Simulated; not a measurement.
# B2H6 on Si (111), part 3 of 4

The task, for Si: adsorb B2H6 from several starts and take the binding apart.

DFT PBE+D3(BJ), scalar-relativistic, plane waves, PAW. Earlier steps stand in the parts before.

## Step 4: The lowest end once more, with its density

Contents of input.yaml:

```yaml
crystal:
  lattice:
    - [7.6671877233, 0.0, 0.0]
    - [-3.8335938617, 6.639979344, 0.0]
    - [0.0, 0.0, 27.4426453509]
  atoms:
    - { symbol: Si, position: [0.6666666667, 0.3333333333, 0.3439901613] }
    - { symbol: Si, position: [0.6666666667, 0.8333333333, 0.3439901613] }
    - { symbol: Si, position: [0.1666666667, 0.3333333333, 0.3439901613] }
    - { symbol: Si, position: [0.1666666667, 0.8333333333, 0.3439901613] }
    - { symbol: Si, position: [0.5, 0.5, 0.3725052355] }
    - { symbol: Si, position: [0.5, 0.0, 0.3725052355] }
    - { symbol: Si, position: [0.0, 0.5, 0.3725052355] }
    - { symbol: Si, position: [0.0, 0.0, 0.3725052355] }
    - { symbol: Si, position: [-3.31685e-05, 0.4999915621, 0.4580112445] }
    - { symbol: Si, position: [-9.93801e-05, -0.0001447476, 0.457814456] }
    - { symbol: Si, position: [0.4995923783, 0.4998571423, 0.4580051506] }
    - { symbol: Si, position: [0.4996854868, -0.000470755, 0.458011932] }
    - { symbol: Si, position: [0.8330815516, 0.6666657484, 0.4858986211] }
    - { symbol: Si, position: [0.8332330388, 0.1664102087, 0.4859022232] }
    - { symbol: Si, position: [0.3330462446, 0.6663951668, 0.4863402386] }
    - { symbol: Si, position: [0.3330748222, 0.166365159, 0.4859493945] }
    - { symbol: H, position: [0.6666110421, 0.3332360724, 0.2892358923] }
    - { symbol: H, position: [0.6665329523, 0.8332123333, 0.2892334363] }
    - { symbol: H, position: [0.1666656627, 0.3334521018, 0.2892334166] }
    - { symbol: H, position: [0.1666873256, 0.8332157086, 0.2892348636] }
    - { symbol: Cl, position: [0.8342457529, 0.6691419436, 0.5613423995] }
    - { symbol: Cl, position: [0.8347662319, 0.1647064526, 0.5613913115] }
    - { symbol: Cl, position: [0.3327172511, 0.6660401478, 0.5617420345] }
    - { symbol: Cl, position: [0.3305076816, 0.1648937577, 0.56139076] }
    - { symbol: B, position: [0.8229122563, 0.4044009959, 0.6757660016] }
    - { symbol: B, position: [0.5613482223, 0.3008139631, 0.6743671076] }
    - { symbol: H, position: [0.6933182778, 0.3386524672, 0.6394207073] }
    - { symbol: H, position: [0.6905946623, 0.3659817484, 0.7108209491] }
    - { symbol: H, position: [0.8913420639, 0.2953454383, 0.6803405158] }
    - { symbol: H, position: [0.9293673445, 0.5827363871, 0.6720388665] }
    - { symbol: H, position: [0.4548121673, 0.1223768234, 0.6779230459] }
    - { symbol: H, position: [0.4930831939, 0.4099264471, 0.6696002164] }
basis:
  ecutwfc: 420
kpoints:
  mp_grid: { grid: [3, 3, 1] }
hamiltonian:
  xc: pbe
  dispersion: d3bj
scf:
  occupations: { method: gaussian, width: 0.05 }
output:
  forces: true
  eigenvalues: true
  write_density: true
  volumetric_format: npy
efield:
  axis: 3
  dipole_correction: true
  ramp_width: 0.04
```

Command:

```bash
$ dft run input.yaml --threads 4 --pin off --max-ram 10240MiB --backend cpu --events-out ev --progress --plain --runs-dir out
```

The log of the run:

```text
[... 40 lines left out ...]
SCF 1 converged in 8 iterations: F = -14971.568878 eV  dr2 = 2.48e-8
SCF converged after 8 iterations
Free energy (F): -14971.568878 eV
Harris-Foulkes:  -14971.568878 eV  (|F-HF|=2.73e-8)
Internal energy: -14971.568878 eV  (E = F + TS)
E sigma→0 (E₀):  -14971.568878 eV
Fermi energy:    -1.261176 eV
Dipole field:    D = -0.039353 V/Å  (p = -0.303840 e·Å, saw-weighted, corrected)
Work function:   Φ+ = 5.1700 eV   Φ− = 4.0901 eV
Levels:          The Fermi level and band energies are counted from a zero that moves with the ramp; work functions are not
--- Per-component energies (eV) ---
  E_band       = -791.297357
  E_kinetic    = 1524.845790
  E_local      = -38931.708487  (includes V_loc(G=0)·N_el)
  E_nonlocal   = 569.544828
  E_hartree    = 18756.078988
  E_xc         = -1462.829898
  E_vxc        = -1423.740857  (∫ρ·V_xc dr)
  E_paw        = -11005.018318  (= ΣΔE_a)
  E_vpaw       = -39.745694  (= ΣTr[D̂ρ^β])
  E_aug_tail   = -0.012374  (compensation charges beyond the density's cutoff)
  E_efield     = 0.005979  (sawtooth field / dipole correction)
  E_vefield    = -2.641192  (∫n·V_field dr)
  E_ewald      = 15582.415723
  E_disp       = -4.891109  (pairwise vdW)
  E_smearing   = -0.000000  (= −TS)
  E_closure    = 0.000000  (closes the sum)
  Σ components = -14971.568878   (vs F -14971.568878, Δ=0.00e0)
--- Forces (eV/Å), atoms counted from 1 ---
  atom   1  Si     0.00015978     0.00030070     0.14627274
  atom   2  Si     0.00071543     0.00008923     0.13776253
  atom   3  Si     0.00065527    -0.00053253     0.13614303
  atom   4  Si    -0.00097175     0.00055274     0.13852107
  atom   5  Si    -0.00715732     0.00027526    -0.13284487
  atom   6  Si     0.00053753    -0.00687987    -0.13171772
  atom   7  Si     0.00357620    -0.00021422    -0.13158873
  atom   8  Si     0.00008972     0.00071960    -0.17744494
  atom   9  Si     0.00133157     0.00064404     0.00091906
  atom  10  Si    -0.00075778     0.00151287     0.00761793
  atom  11  Si     0.00007948     0.00161450    -0.00107097
  atom  12  Si     0.00104955    -0.00123094     0.00105609
  atom  13  Si     0.00001385     0.00243612     0.00439148
  atom  14  Si     0.00205136    -0.00094340    -0.00178508
  atom  15  Si    -0.00022053     0.00024793    -0.00432701
  atom  16  Si    -0.00170358     0.00006748    -0.00195054
  atom  17  H     -0.00024380     0.00013839    -0.00118486
  atom  18  H     -0.00005933     0.00016351    -0.00067196
  atom  19  H     -0.00025783    -0.00022705    -0.00085870
  atom  20  H      0.00010757    -0.00010856    -0.00121460
  atom  21  Cl    -0.00067385    -0.00242214    -0.00271754
  atom  22  Cl    -0.00083055    -0.00073272     0.00143387
  atom  23  Cl    -0.00100761    -0.00028214     0.00314079
  atom  24  Cl     0.00172605     0.00051344     0.00504653
  atom  25  B      0.01050730     0.01163543     0.00829650
  atom  26  B     -0.02679295    -0.02334650    -0.00965989
  atom  27  H      0.00014530     0.00286847    -0.01494442
  atom  28  H      0.01279266     0.00696076     0.01793363
  atom  29  H      0.01114658    -0.01211604     0.00137048
  atom  30  H     -0.00538210     0.00058383     0.00040372
  atom  31  H      0.00712884     0.00200213     0.00279735
  atom  32  H     -0.00776164     0.01570771     0.00094991
  max |Σ_I F_I| component: 7.49e-5 eV/Å
--- Band table (eV; the first three rows and the last of 5) ---
  k-point 0: bands = ["-17.5774", "-17.3418", "-17.3327", "-17.3131", "-13.2375", "-12.5314", "-12.0482", "-11.1011", "-11.0977", "-11.0972", "-10.3009", "-10.2989", "-10.2952", "-9.1974", "-9.1937", "-9.1903", "-8.5264", "-8.5258", "-8.5233", "-8.2905", "-7.1674", "-6.9153", "-6.6022", "-6.4547", "-6.4121", "-6.3650", "-5.9616", "-5.9593", "-5.9352", "-5.4095", "-5.2962", "-5.2901", "-5.2194", "-5.0360", "-4.9952", "-4.9893", "-4.9875", "-4.3985", "-4.3947", "-4.1384", "-3.9907", "-3.9734", "-3.9709", "-3.9707", "-3.9659", "-3.9601", "-3.7519", "-3.0428", "-3.0399", "-3.0383", "-2.5537", "-2.5530", "-1.8811", "-1.8803", "-0.6418", "-0.6416", "-0.6348", "-0.0699", "0.0336", "0.0350", "0.0414", "0.3418", "0.3912", "0.3963", "0.3967", "1.4358", "1.4376", "1.4952", "1.5084", "1.5181", "1.6944", "1.7422", "1.7436", "2.1083", "2.5891", "2.9172", "2.9212", "2.9249", "3.3412", "3.4576", "3.4788", "3.5530", "3.6036", "3.8274", "3.9121", "3.9238"]
  k-point 1: bands = ["-17.5183", "-17.3938", "-17.3403", "-17.3177", "-12.9257", "-12.5298", "-12.0340", "-11.7508", "-11.2440", "-11.2426", "-10.9178", "-10.2462", "-10.2425", "-9.0952", "-9.0899", "-8.4953", "-8.2095", "-8.0853", "-8.0807", "-7.3960", "-7.1639", "-6.8797", "-6.5878", "-6.4115", "-6.3836", "-6.3191", "-5.8204", "-5.8082", "-5.6463", "-5.6415", "-5.6317", "-5.3652", "-5.1729", "-5.1572", "-5.0974", "-5.0344", "-4.9731", "-4.8465", "-4.7712", "-4.7648", "-4.5460", "-4.4599", "-3.9988", "-3.9877", "-3.9471", "-3.8400", "-3.7483", "-3.7315", "-3.6494", "-3.6412", "-3.3119", "-3.0837", "-2.8274", "-2.2636", "-0.4952", "0.2293", "0.3209", "0.3755", "0.3842", "0.8782", "1.0783", "1.1805", "1.2250", "1.2335", "1.5363", "1.5471", "1.6271", "1.9777", "1.9827", "2.0723", "2.1579", "2.1681", "2.1964", "2.3244", "2.6212", "2.9456", "2.9692", "3.0705", "3.1058", "3.5630", "3.6207", "3.6469", "3.7704", "4.0494", "4.1607", "4.2103"]
  k-point 2: bands = ["-17.5182", "-17.3945", "-17.3386", "-17.3187", "-12.9257", "-12.5295", "-12.0338", "-11.7508", "-11.2442", "-11.2428", "-10.9179", "-10.2454", "-10.2429", "-9.0925", "-9.0902", "-8.4974", "-8.2108", "-8.0832", "-8.0818", "-7.4067", "-7.1646", "-6.8697", "-6.5853", "-6.4283", "-6.3829", "-6.3131", "-5.8227", "-5.8038", "-5.6550", "-5.6436", "-5.6327", "-5.3604", "-5.1764", "-5.1385", "-5.0984", "-5.0319", "-4.9702", "-4.8453", "-4.7705", "-4.7644", "-4.5468", "-4.4607", "-3.9989", "-3.9876", "-3.9460", "-3.8272", "-3.7631", "-3.7309", "-3.6503", "-3.6280", "-3.3123", "-3.0834", "-2.8272", "-2.2638", "-0.4955", "0.2298", "0.3195", "0.3801", "0.3879", "0.8779", "1.0682", "1.1749", "1.2275", "1.2314", "1.5410", "1.5425", "1.6249", "1.9449", "1.9863", "2.1062", "2.1557", "2.1672", "2.1709", "2.3278", "2.6229", "2.9437", "2.9699", "3.0832", "3.1110", "3.5306", "3.5798", "3.6142", "3.7741", "4.0606", "4.1188", "4.2102"]
  k-point 4: bands = ["-17.5179", "-17.3961", "-17.3333", "-17.3227", "-12.9257", "-12.5297", "-12.0339", "-11.7508", "-11.2443", "-11.2425", "-10.9179", "-10.2446", "-10.2439", "-9.0928", "-9.0914", "-8.4958", "-8.2098", "-8.0845", "-8.0811", "-7.3982", "-7.1639", "-6.8776", "-6.5914", "-6.4094", "-6.3817", "-6.3206", "-5.8236", "-5.8064", "-5.6489", "-5.6417", "-5.6322", "-5.3589", "-5.1742", "-5.1490", "-5.0958", "-5.0371", "-4.9744", "-4.8458", "-4.7687", "-4.7663", "-4.5454", "-4.4609", "-3.9969", "-3.9898", "-3.9471", "-3.8486", "-3.7405", "-3.7318", "-3.6507", "-3.6480", "-3.3111", "-3.0837", "-2.8275", "-2.2638", "-0.4950", "0.2301", "0.3206", "0.3777", "0.3834", "0.8785", "1.0758", "1.1780", "1.2261", "1.2328", "1.5358", "1.5465", "1.6251", "1.9742", "1.9838", "2.0774", "2.1581", "2.1678", "2.1905", "2.3249", "2.6218", "2.9451", "2.9696", "3.0761", "3.1068", "3.5728", "3.6133", "3.6380", "3.7732", "4.0513", "4.1760", "4.2148"]
```

It took 17 s on 4 threads of Intel Xeon Platinum 8488C (Sapphire Rapids), shared host; peak memory 2.7 GiB.

From the log: gap on the mesh 1.24 eV; ionisation potential 5.79 eV (top face), 4.71 eV (bottom face); electron affinity 4.55 eV (top face), 3.47 eV (bottom face); dipole along +c -0.304 e·Å per cell.

Plane-averaged electrostatic potential energy of an electron across the slab, counted from the valence-band top:

z (Å), V (eV) and a bar:
```
     2.00       4.71 ############################
     2.57       4.71 ############################
     2.86       4.71 ############################
     3.43       4.71 ############################
     4.00       4.71 ############################
     4.29       4.71 ############################
     4.86       4.71 ############################
     5.43       4.71 ############################
     5.72       4.71 ############################
     6.29       4.69 ############################
     6.86       4.60 ############################
     7.15       4.45 ############################
     7.72       2.96 #########################
     8.29       2.52 ########################
     8.58       1.24 ######################
     9.15      -6.49 #########
     9.72     -11.27 
    10.01     -11.01 #
    10.58      -5.67 ##########
    11.15       1.32 ######################
    11.43       1.97 #######################
    12.01      -2.66 ###############
    12.58      -9.70 ###
    12.86     -11.47 
    13.44      -8.84 #####
    14.01      -1.14 ##################
    14.58       2.20 ########################
    14.86      -0.05 ####################
    15.44      -3.26 ##############
    16.01       1.46 ######################
    16.29       4.22 ###########################
    16.87       5.48 #############################
    17.44       5.09 #############################
    17.72       4.81 ############################
    18.30       1.93 #######################
    18.87       2.77 #########################
    19.15       4.51 ############################
    19.72       5.31 #############################
    20.30       5.73 ##############################
    20.58       5.77 ##############################
    21.15       5.79 ##############################
    21.73       5.79 ##############################
    22.01       5.79 ##############################
    22.58       5.79 ##############################
    23.15       5.79 ##############################
    23.44       5.79 ##############################
    24.01       5.79 ##############################
    24.58       5.79 ##############################
    24.87       5.79 ##############################
    25.44       5.79 ##############################
```

Density in a lattice plane of the grid's cell (edges 7.67 and 27.44 Å, at 0.823 of the third edge), which holds Si and Cl and B. It is the smooth density of the valence electrons, not physical close to the nuclei.

Ten even steps from '0' (0.00 e/Å³) to '9' (1.24 e/Å³):
```
000000
000000
000000
000000
000000
003200
002200
020020
191191
111111
111111
000000
202202
000000
000000
000000
000000
000000
000000
000000
```
Columns run along the first of these edges and rows up along the second, over one cell in 6 and 20 even steps from the bottom left corner. Atoms in the plane (fractional): Si at (0.67, 0.49), Si at (0.17, 0.49), Cl at (0.67, 0.56), Cl at (0.16, 0.56), B at (0.40, 0.68).

[end of part 3 of 4]
